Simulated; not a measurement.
# GaNH₃ (doublet): PBE, r2SCAN, PBE0, B3LYP, wB97M-V, B2PLYP, RPA-PBE over vertical spin and charge gaps, cc-pVTZ, part 2 of 3

Gaussian basis; cc-pVTZ, all electrons in the functionals, frozen cores in the correlation of double hybrids and RPA. The steps go on from the part before.

### Step 15. B3LYP, charge 0, quartet

Contents of in.yaml:

```yaml
crystal:
  periodic: [false, false, false]
  atoms:
    - {symbol: N, position_ang: [0.000000, -0.077978, 1.481722]}
    - {symbol: Ga, position_ang: [0.000000, 0.038326, -0.340129]}
    - {symbol: H, position_ang: [0.000000, -0.949104, 1.989085]}
    - {symbol: H, position_ang: [0.000000, 0.715757, 2.099370]}
    - {symbol: H, position_ang: [0.000000, -1.334192, -1.151029]}
basis:
  gaussian: {orbitals: cc-pVTZ}
magnetization: {spin_polarized: true, initial_magnetization: 3}
hamiltonian: {xc: {name: B3LYP}}
```

Run with:

```sh
dft run in.yaml --threads 2 --pin off --events-out ev --progress --plain --max-ram 24576MiB --backend cuda --devices 0, --max-vram 18GiB
```

The log of the run (excerpt; [...] marks lines left out):

```text
Functional definition: B3LYP
  name "B3LYP"
  cite "Stephens, Devlin, Chabalowski & Frisch, J. Phys. Chem. 98, 11623 (1994) doi:10.1021/j100096a001"
  cite "Becke, Phys. Rev. A 38, 3098 (1988) doi:10.1103/PhysRevA.38.3098"
  cite "Lee, Yang & Parr, Phys. Rev. B 37, 785 (1988) doi:10.1103/PhysRevB.37.785"
  cite "Vosko, Wilk & Nusair, Can. J. Phys. 58, 1200 (1980) doi:10.1139/p80-159"
[...]
747 factors; their error is unknown
[...]
mean field -53914.44838408 eV, -1981.3194335894 hartree, gradient 3.6e-5 eV, S^2 3.754684; 8 other end points of the search recorded, 0 dependent functions left out
reference -53914.44859780 eV, -1981.3194414432 hartree; 22, 19 occupied and 93, 96 virtual orbitals, 747 factors
Total energy: -53914.44859780 eV, -1981.3194414432 hartree
```

Run time: 11 s. Hardware: 1 × H100 (card shared with other runs) with 2 threads of AMD EPYC 7R13, shared host; peak host memory 0.79 GiB.

From the report: ⟨S²⟩ of the determinant 3.755 (pure quartet: 3.75).

From charge 0, doublet: +109.9 kcal/mol.

### Step 16. B3LYP, charge 1, singlet

in.yaml, as its differences from that of step 15:

```diff
@@ -10,3 +10,3 @@
   gaussian: {orbitals: cc-pVTZ}
-magnetization: {spin_polarized: true, initial_magnetization: 3}
+total_charge: 1
 hamiltonian: {xc: {name: B3LYP}}
```

Run with:

```sh
dft run in.yaml --threads 1 --pin off --events-out ev --progress --plain --max-ram 4096MiB --backend cpu
```

The log of the run (excerpt; [...] marks lines left out):

```text
Functional definition: B3LYP
  name "B3LYP"
  cite "Stephens, Devlin, Chabalowski & Frisch, J. Phys. Chem. 98, 11623 (1994) doi:10.1021/j100096a001"
  cite "Becke, Phys. Rev. A 38, 3098 (1988) doi:10.1103/PhysRevA.38.3098"
  cite "Lee, Yang & Parr, Phys. Rev. B 37, 785 (1988) doi:10.1103/PhysRevB.37.785"
  cite "Vosko, Wilk & Nusair, Can. J. Phys. 58, 1200 (1980) doi:10.1139/p80-159"
[...]
747 factors; their error is unknown
[...]
mean field -53911.19243488 eV, -1981.1997796632 hartree, gradient 2.7e-5 eV, S^2 0.000000; 0 other end points of the search recorded, 0 dependent functions left out
reference -53911.19264896 eV, -1981.1997875305 hartree; 20, 20 occupied and 95, 95 virtual orbitals, 747 factors
Total energy: -53911.19264896 eV, -1981.1997875305 hartree
```

It took 1.9 s on 1 thread of AMD EPYC 7R13, shared host.

From charge 0, doublet: +185.0 kcal/mol.

### Step 17. B3LYP, charge 1, triplet

in.yaml, as its differences from that of step 16:

```diff
@@ -11,2 +11,3 @@
 total_charge: 1
+magnetization: {spin_polarized: true, initial_magnetization: 2}
 hamiltonian: {xc: {name: B3LYP}}
```

Run with:

```sh
dft run in.yaml --threads 2 --pin off --events-out ev --progress --plain --max-ram 24576MiB --backend cuda --devices 0, --max-vram 18GiB
```

The log of the run (excerpt; [...] marks lines left out):

```text
Functional definition: B3LYP
  name "B3LYP"
  cite "Stephens, Devlin, Chabalowski & Frisch, J. Phys. Chem. 98, 11623 (1994) doi:10.1021/j100096a001"
  cite "Becke, Phys. Rev. A 38, 3098 (1988) doi:10.1103/PhysRevA.38.3098"
  cite "Lee, Yang & Parr, Phys. Rev. B 37, 785 (1988) doi:10.1103/PhysRevB.37.785"
  cite "Vosko, Wilk & Nusair, Can. J. Phys. 58, 1200 (1980) doi:10.1139/p80-159"
[...]
747 factors; their error is unknown
[...]
mean field -53909.49721840 eV, -1981.1374816065 hartree, gradient 3.2e-5 eV, S^2 2.006149; 3 other end points of the search recorded, 0 dependent functions left out
reference -53909.49742775 eV, -1981.1374892999 hartree; 21, 19 occupied and 94, 96 virtual orbitals, 747 factors
Total energy: -53909.49742775 eV, -1981.1374892999 hartree
```

It took 9.5 s on 1 × H100 (card shared with other runs) with 2 threads of AMD EPYC 7R13, shared host; peak host memory 0.79 GiB.

From the report: ⟨S²⟩ of the determinant 2.006 (pure triplet: 2.00).

From charge 0, doublet: +224.1 kcal/mol.

### Step 18. wB97M-V, charge 0, doublet

in.yaml, as its differences from that of step 17:

```diff
@@ -10,4 +10,4 @@
   gaussian: {orbitals: cc-pVTZ}
-total_charge: 1
-magnetization: {spin_polarized: true, initial_magnetization: 2}
-hamiltonian: {xc: {name: B3LYP}}
+magnetization: {spin_polarized: true, initial_magnetization: 1}
+hamiltonian: {xc: {name: wB97M-V}}
+output: {orbitals: {seedname: orbitals}}
```

Same command.

The log of the run (excerpt; [...] marks lines left out):

```text
Functional definition: wB97M-V
  name "wB97M-V"
  cite "Mardirossian & Head-Gordon, J. Chem. Phys. 144, 214110 (2016) doi:10.1063/1.4952647"
  cite "Becke, J. Chem. Phys. 107, 8554 (1997) doi:10.1063/1.475007"
  cite "Vydrov & Van Voorhis, J. Chem. Phys. 133, 244103 (2010) doi:10.1063/1.3521275"
  # Of w^i u^j: cxij and so on, Table III.
[...]
  gx(w, u) = 1 - cx + cx01*u + cx10*w
[...]
      + integral(e_c_pw_mod_opposite_spin*gos(b97_w_opposite, b97_u_opposite)) + vv10(b, c)
735 factors; their error is unknown
171 factors; integrals over basis functions are off by at most 7.6e-6 eV
[...]
mean field -53914.08275590 eV, -1981.3059970013 hartree, gradient 3.8e-5 eV, S^2 0.752553; 0 other end points of the search recorded, 0 dependent functions left out
reference -53914.08279788 eV, -1981.3059985442 hartree; 21, 20 occupied and 94, 95 virtual orbitals, 735 factors
Total energy: -53914.08279788 eV, -1981.3059985442 hartree
```

Wall time 7 s (1 × H100 (card shared with other runs) with 2 threads of AMD EPYC 7R13, shared host); peak host memory 0.85 GiB.

From the report: ⟨S²⟩ of the determinant 0.753 (pure doublet: 0.75).

### Step 19. wB97M-V, charge 0, quartet

in.yaml, as its differences from that of step 18:

```diff
@@ -10,3 +10,3 @@
   gaussian: {orbitals: cc-pVTZ}
-magnetization: {spin_polarized: true, initial_magnetization: 1}
+magnetization: {spin_polarized: true, initial_magnetization: 3}
 hamiltonian: {xc: {name: wB97M-V}}
```

Launched as before.

The log of the run (excerpt; [...] marks lines left out):

```text
Functional definition: wB97M-V
  name "wB97M-V"
  cite "Mardirossian & Head-Gordon, J. Chem. Phys. 144, 214110 (2016) doi:10.1063/1.4952647"
  cite "Becke, J. Chem. Phys. 107, 8554 (1997) doi:10.1063/1.475007"
  cite "Vydrov & Van Voorhis, J. Chem. Phys. 133, 244103 (2010) doi:10.1063/1.3521275"
  # Of w^i u^j: cxij and so on, Table III.
[...]
  gx(w, u) = 1 - cx + cx01*u + cx10*w
[...]
      + integral(e_c_pw_mod_opposite_spin*gos(b97_w_opposite, b97_u_opposite)) + vv10(b, c)
735 factors; their error is unknown
171 factors; integrals over basis functions are off by at most 7.6e-6 eV
[...]
mean field -53909.26132303 eV, -1981.1288126117 hartree, gradient 3.9e-5 eV, S^2 3.754509; 2 other end points of the search recorded, 0 dependent functions left out
reference -53909.26136168 eV, -1981.1288140319 hartree; 22, 19 occupied and 93, 96 virtual orbitals, 735 factors
Total energy: -53909.26136168 eV, -1981.1288140319 hartree
```

It took 6 s on 1 × H100 (card shared with other runs) with 2 threads of AMD EPYC 7R13, shared host; peak host memory 0.85 GiB.

From the report: ⟨S²⟩ of the determinant 3.755 (pure quartet: 3.75).

From charge 0, doublet: +111.2 kcal/mol.

### Step 20. wB97M-V, charge 1, singlet

in.yaml, as its differences from that of step 19:

```diff
@@ -10,4 +10,4 @@
   gaussian: {orbitals: cc-pVTZ}
-magnetization: {spin_polarized: true, initial_magnetization: 3}
+total_charge: 1
 hamiltonian: {xc: {name: wB97M-V}}
-output: {orbitals: {seedname: orbitals}}
+output: {forces: true, orbitals: {seedname: orbitals}}
```

Run with:

```sh
dft run in.yaml --threads 1 --pin off --events-out ev --progress --plain --max-ram 4096MiB --backend cpu
```

The log of the run (excerpt; [...] marks lines left out):

```text
Functional definition: wB97M-V
  name "wB97M-V"
  cite "Mardirossian & Head-Gordon, J. Chem. Phys. 144, 214110 (2016) doi:10.1063/1.4952647"
  cite "Becke, J. Chem. Phys. 107, 8554 (1997) doi:10.1063/1.475007"
  cite "Vydrov & Van Voorhis, J. Chem. Phys. 133, 244103 (2010) doi:10.1063/1.3521275"
  # Of w^i u^j: cxij and so on, Table III.
[...]
  gx(w, u) = 1 - cx + cx01*u + cx10*w
[...]
Atom 1 at     0.000000     0.038326    -0.340129 Å, force    -0.000000    -2.693038     2.276547 eV/Å
Atom 2 at     0.000000    -0.949104     1.989085 Å, force    -0.000000    -0.370002    -0.315309 eV/Å
Atom 3 at     0.000000     0.715757     2.099370 Å, force    -0.000000     0.052241     0.164562 eV/Å
Atom 4 at     0.000000    -1.334192    -1.151029 Å, force    -0.000000     1.243495    -0.642381 eV/Å
Dipole moment:    -0.000000     0.229099    -0.182995 e Å
```

Wall time 7 s (1 thread of AMD EPYC 7R13, shared host); peak memory 0.26 GiB.

From charge 0, doublet: +182.3 kcal/mol.

### Step 21. wB97M-V, charge 1, triplet

in.yaml, as its differences from that of step 20:

```diff
@@ -11,2 +11,3 @@
 total_charge: 1
+magnetization: {spin_polarized: true, initial_magnetization: 2}
 hamiltonian: {xc: {name: wB97M-V}}
```

Run with:

```sh
dft run in.yaml --threads 2 --pin off --events-out ev --progress --plain --max-ram 24576MiB --backend cuda --devices 0, --max-vram 18GiB
```

The log of the run:

```text
Functional definition: wB97M-V
  name "wB97M-V"
  cite "Mardirossian & Head-Gordon, J. Chem. Phys. 144, 214110 (2016) doi:10.1063/1.4952647"
  cite "Becke, J. Chem. Phys. 107, 8554 (1997) doi:10.1063/1.475007"
  cite "Vydrov & Van Voorhis, J. Chem. Phys. 133, 244103 (2010) doi:10.1063/1.3521275"
  # Of w^i u^j: cxij and so on, Table III.
  parameter omega = 0.3/bohr
  parameter cx = 0.15
  parameter cx01 = 1.007
  parameter cx10 = 0.259
  parameter css00 = 0.443
  parameter css04 = -1.437
  parameter css10 = -4.535
  parameter css20 = -3.390
  parameter css43 = 4.278
  parameter cos00 = 1.000
  parameter cos10 = 1.358
  parameter cos20 = 2.924
  parameter cos21 = -8.812
  parameter cos60 = -1.390
  parameter cos61 = 9.142
  parameter b = 6.0
  parameter c = 0.01
  gx(w, u) = 1 - cx + cx01*u + cx10*w
  gss(w, u) = css00 + css04*u^4 + css10*w + css20*w^2 + css43*w^4*u^3
  gos(w, u) = cos00 + cos10*w + (cos20 + cos21*u)*w^2 + (cos60 + cos61*u)*w^6
  exchange = spin_sum(e_x_unif_sr(omega)*gx(b97_w, b97_u_x)) + cx*exact_x_sr(omega) + exact_x_lr(omega)
  correlation = spin_sum(e_c_pw_mod_same_spin*gss(b97_w, b97_u_same))
      + integral(e_c_pw_mod_opposite_spin*gos(b97_w_opposite, b97_u_opposite)) + vv10(b, c)
735 factors; their error is unknown
171 factors; integrals over basis functions are off by at most 7.6e-6 eV
mean field evaluation 1: about -53885.5087 eV, gradient 6.5e1 eV
mean field evaluation 2: about -53853.2821 eV, gradient 8.9e1 eV
mean field evaluation 4: about -53902.2358 eV, gradient 2.4e0 eV
mean field evaluation 8: about -53902.3854 eV, gradient 1.9e-1 eV
mean field evaluation 16: about -53902.5028 eV, gradient 7.1e-4 eV
mean field evaluation 32: about -53904.4068 eV, gradient 1.1e-3 eV
mean field -53904.40681771 eV, -1980.9504128317 hartree, gradient 2.5e-5 eV, S^2 2.005965; 1 other end points of the search recorded, 0 dependent functions left out
the calculation of the forces begins
reference -53904.40686016 eV, -1980.9504143917 hartree; 21, 19 occupied and 94, 96 virtual orbitals, 735 factors
Total energy: -53904.40686016 eV, -1980.9504143917 hartree
Atom 0 at     0.000000    -0.077978     1.481722 Å, force     0.000000    -0.470507     2.953237 eV/Å
Atom 1 at     0.000000     0.038326    -0.340129 Å, force    -0.000000     0.301595    -4.496625 eV/Å
Atom 2 at     0.000000    -0.949104     1.989085 Å, force     0.000000    -0.567716     0.591716 eV/Å
Atom 3 at     0.000000     0.715757     2.099370 Å, force     0.000000     0.527082     0.570896 eV/Å
Atom 4 at     0.000000    -1.334192    -1.151029 Å, force     0.000000     0.209546     0.380775 eV/Å
Dipole moment:     0.000000    -0.055982     0.984930 e Å
```

Run time: 22 s. Hardware: 1 × H100 (card shared with other runs) with 2 threads of AMD EPYC 7R13, shared host; peak host memory 0.86 GiB.

From the report: ⟨S²⟩ of the determinant 2.006 (pure triplet: 2.00).

From charge 0, doublet: +223.1 kcal/mol.

### Step 22. B2PLYP, charge 0, doublet

in.yaml, as its differences from that of step 21:

```diff
@@ -10,5 +10,4 @@
   gaussian: {orbitals: cc-pVTZ}
-total_charge: 1
-magnetization: {spin_polarized: true, initial_magnetization: 2}
-hamiltonian: {xc: {name: wB97M-V}}
-output: {forces: true, orbitals: {seedname: orbitals}}
+magnetization: {spin_polarized: true, initial_magnetization: 1}
+hamiltonian: {xc: {name: B2PLYP}}
+correlation: {electrons: outside_noble_gas}
```

The command is unchanged.

The log of the run (excerpt; [...] marks lines left out):

```text
Functional definition: B2PLYP
  name "B2PLYP"
  cite "Grimme, J. Chem. Phys. 124, 034108 (2006) doi:10.1063/1.2148954"
  cite "Becke, Phys. Rev. A 38, 3098 (1988) doi:10.1103/PhysRevA.38.3098"
  cite "Lee, Yang & Parr, Phys. Rev. B 37, 785 (1988) doi:10.1103/PhysRevB.37.785"
[...]
693 factors; integrals over basis functions are off by at most 1.5e-3 eV
[...]
mean field -53902.69900226 eV, -1980.8876517714 hartree, gradient 3.5e-6 eV, S^2 0.754918; 2 other end points of the search recorded, 0 dependent functions left out
15 core orbitals not correlated: weight in the atoms' cores, before any rotation towards them, 0.760 or more for the frozen orbitals, at most 0.242 for the correlated occupied ones
reference -53902.69913514 eV, -1980.8876566547 hartree; 6, 5 occupied and 94, 95 virtual orbitals, 693 factors
second order -9.39807830 eV of doubles, -0.00000000 eV of singles
Total energy: -53905.23661628 eV, -1980.9809073667 hartree
```

Run time: 9 s. Hardware: 1 × H100 (card shared with other runs) with 2 threads of AMD EPYC 7R13, shared host; peak host memory 0.77 GiB.

From the report: ⟨S²⟩ of the determinant 0.755 (pure doublet: 0.75).

### Step 23. B2PLYP, charge 0, quartet

in.yaml, as its differences from that of step 22:

```diff
@@ -10,3 +10,3 @@
   gaussian: {orbitals: cc-pVTZ}
-magnetization: {spin_polarized: true, initial_magnetization: 1}
+magnetization: {spin_polarized: true, initial_magnetization: 3}
 hamiltonian: {xc: {name: B2PLYP}}
```

The command is unchanged.

The log of the run (excerpt; [...] marks lines left out):

```text
Functional definition: B2PLYP
  name "B2PLYP"
  cite "Grimme, J. Chem. Phys. 124, 034108 (2006) doi:10.1063/1.2148954"
  cite "Becke, Phys. Rev. A 38, 3098 (1988) doi:10.1103/PhysRevA.38.3098"
  cite "Lee, Yang & Parr, Phys. Rev. B 37, 785 (1988) doi:10.1103/PhysRevB.37.785"
[...]
693 factors; integrals over basis functions are off by at most 1.5e-3 eV
[...]
mean field -53898.38741780 eV, -1980.7292039650 hartree, gradient 3.5e-6 eV, S^2 3.757519; 2 other end points of the search recorded, 0 dependent functions left out
15 core orbitals not correlated, not the lowest: weight in the atoms' cores, before any rotation towards them, 0.904 or more for the frozen orbitals, at most 0.127 for the correlated occupied ones
reference -53898.38755336 eV, -1980.7292089466 hartree; 7, 4 occupied and 93, 96 virtual orbitals, 693 factors
second order -7.59690094 eV of doubles, -0.00000000 eV of singles
Total energy: -53900.43871661 eV, -1980.8045878058 hartree
```

Run time: 7.5 s. Hardware: 1 × H100 (card shared with other runs) with 2 threads of AMD EPYC 7R13, shared host; peak host memory 0.78 GiB.

From the report: ⟨S²⟩ of the determinant 3.758 (pure quartet: 3.75).

From charge 0, doublet: +110.6 kcal/mol.

### Step 24. B2PLYP, charge 1, singlet

in.yaml, as its differences from that of step 23:

```diff
@@ -10,3 +10,3 @@
   gaussian: {orbitals: cc-pVTZ}
-magnetization: {spin_polarized: true, initial_magnetization: 3}
+total_charge: 1
 hamiltonian: {xc: {name: B2PLYP}}
```

Run with:

```sh
dft run in.yaml --threads 1 --pin off --events-out ev --progress --plain --max-ram 4096MiB --backend cpu
```

The log of the run (excerpt; [...] marks lines left out):

```text
Functional definition: B2PLYP
  name "B2PLYP"
  cite "Grimme, J. Chem. Phys. 124, 034108 (2006) doi:10.1063/1.2148954"
  cite "Becke, Phys. Rev. A 38, 3098 (1988) doi:10.1103/PhysRevA.38.3098"
  cite "Lee, Yang & Parr, Phys. Rev. B 37, 785 (1988) doi:10.1103/PhysRevB.37.785"
[...]
692 factors; integrals over basis functions are off by at most 1.5e-3 eV
[...]
mean field -53894.84810427 eV, -1980.5991365918 hartree, gradient 3.2e-6 eV, S^2 0.000000; 1 other end points of the search recorded, 0 dependent functions left out
15 core orbitals not correlated: weight in the atoms' cores, before any rotation towards them, 0.956 or more for the frozen orbitals, at most 0.050 for the correlated occupied ones
reference -53894.84823800 eV, -1980.5991415062 hartree; 5, 5 occupied and 95, 95 virtual orbitals, 692 factors
second order -9.38091892 eV of doubles, -0.00000000 eV of singles
Total energy: -53897.38108610 eV, -1980.6922219573 hartree
```

Wall time 4.3 s (1 thread of AMD EPYC 7R13, shared host).

From charge 0, doublet: +181.2 kcal/mol.

### Step 25. B2PLYP, charge 1, triplet

in.yaml, as its differences from that of step 24:

```diff
@@ -11,2 +11,3 @@
 total_charge: 1
+magnetization: {spin_polarized: true, initial_magnetization: 2}
 hamiltonian: {xc: {name: B2PLYP}}
```

Run with:

```sh
dft run in.yaml --threads 2 --pin off --events-out ev --progress --plain --max-ram 24576MiB --backend cuda --devices 0, --max-vram 18GiB
```

The log of the run (excerpt; [...] marks lines left out):

```text
Functional definition: B2PLYP
  name "B2PLYP"
  cite "Grimme, J. Chem. Phys. 124, 034108 (2006) doi:10.1063/1.2148954"
  cite "Becke, Phys. Rev. A 38, 3098 (1988) doi:10.1103/PhysRevA.38.3098"
  cite "Lee, Yang & Parr, Phys. Rev. B 37, 785 (1988) doi:10.1103/PhysRevB.37.785"
[...]
693 factors; integrals over basis functions are off by at most 1.5e-3 eV
[...]
mean field -53893.64110872 eV, -1980.5547803234 hartree, gradient 2.4e-6 eV, S^2 2.010350; 3 other end points of the search recorded, 0 dependent functions left out
15 core orbitals not correlated, not the lowest: weight in the atoms' cores, before any rotation towards them, 0.634 or more for the frozen orbitals, at most 0.379 for the correlated occupied ones
reference -53893.64124047 eV, -1980.5547851652 hartree; 6, 4 occupied and 94, 96 virtual orbitals, 693 factors
second order -7.22042609 eV of doubles, -0.00000000 eV of singles
Total energy: -53895.59075551 eV, -1980.6264285216 hartree
```

It took 14 s on 1 × H100 (card shared with other runs) with 2 threads of AMD EPYC 7R13, shared host; peak host memory 0.78 GiB.

From the report: ⟨S²⟩ of the determinant 2.010 (pure triplet: 2.00).

From charge 0, doublet: +222.4 kcal/mol.

### Step 26. RPA-PBE, charge 0, doublet

in.yaml, as its differences from that of step 25:

```diff
@@ -10,5 +10,4 @@
   gaussian: {orbitals: cc-pVTZ}
-total_charge: 1
-magnetization: {spin_polarized: true, initial_magnetization: 2}
-hamiltonian: {xc: {name: B2PLYP}}
-correlation: {electrons: outside_noble_gas}
+magnetization: {spin_polarized: true, initial_magnetization: 1}
+hamiltonian: {xc: {name: PBE}}
+correlation: {method: rpa, electrons: outside_noble_gas}
```

Same command.

The log of the run (excerpt; [...] marks lines left out):

```text
Functional definition: PBE
  name "PBE"
  cite "Perdew, Burke & Ernzerhof, Phys. Rev. Lett. 77, 3865 (1996) doi:10.1103/PhysRevLett.77.3865"
  parent pbe
[...]
693 factors; integrals over basis functions are off by at most 1.5e-3 eV
[...]
mean field -53907.82270595 eV, -1981.0759444089 hartree, gradient 2.9e-6 eV, S^2 0.752852; 0 other end points of the search recorded, 0 dependent functions left out
15 core orbitals not correlated, not the lowest: weight in the atoms' cores, before any rotation towards them, 0.701 or more for the frozen orbitals, at most 0.295 for the correlated occupied ones
reference -53863.59349974 eV, -1979.4505510603 hartree; 6, 5 occupied and 94, 95 virtual orbitals, 693 factors
Total energy: -53876.98558022 eV, -1979.9427009407 hartree
```

Wall time 6 s (1 × H100 (card shared with other runs) with 2 threads of AMD EPYC 7R13, shared host); peak host memory 0.85 GiB.

From the report: ⟨S²⟩ of the determinant 0.753 (pure doublet: 0.75).

### Step 27. RPA-PBE, charge 0, quartet

in.yaml, as its differences from that of step 26:

```diff
@@ -10,3 +10,3 @@
   gaussian: {orbitals: cc-pVTZ}
-magnetization: {spin_polarized: true, initial_magnetization: 1}
+magnetization: {spin_polarized: true, initial_magnetization: 3}
 hamiltonian: {xc: {name: PBE}}
```

The command is unchanged.

The log of the run (excerpt; [...] marks lines left out):

```text
Functional definition: PBE
  name "PBE"
  cite "Perdew, Burke & Ernzerhof, Phys. Rev. Lett. 77, 3865 (1996) doi:10.1103/PhysRevLett.77.3865"
  parent pbe
[...]
693 factors; integrals over basis functions are off by at most 1.5e-3 eV
[...]
mean field -53903.04918933 eV, -1980.9005209090 hartree, gradient 2.3e-6 eV, S^2 3.753973; 10 other end points of the search recorded, 0 dependent functions left out
15 core orbitals not correlated, not the lowest: weight in the atoms' cores, before any rotation towards them, 0.936 or more for the frozen orbitals, at most 0.046 for the correlated occupied ones
reference -53859.97929042 eV, -1979.3177313179 hartree; 7, 4 occupied and 93, 96 virtual orbitals, 693 factors
Total energy: -53872.28612176 eV, -1979.7699990276 hartree
```

Wall time 18 s (1 × H100 (card shared with other runs) with 2 threads of AMD EPYC 7R13, shared host); peak host memory 0.85 GiB.

From the report: ⟨S²⟩ of the determinant 3.754 (pure quartet: 3.75).

From charge 0, doublet: +108.4 kcal/mol.

(Continued in part 3 of 3.)
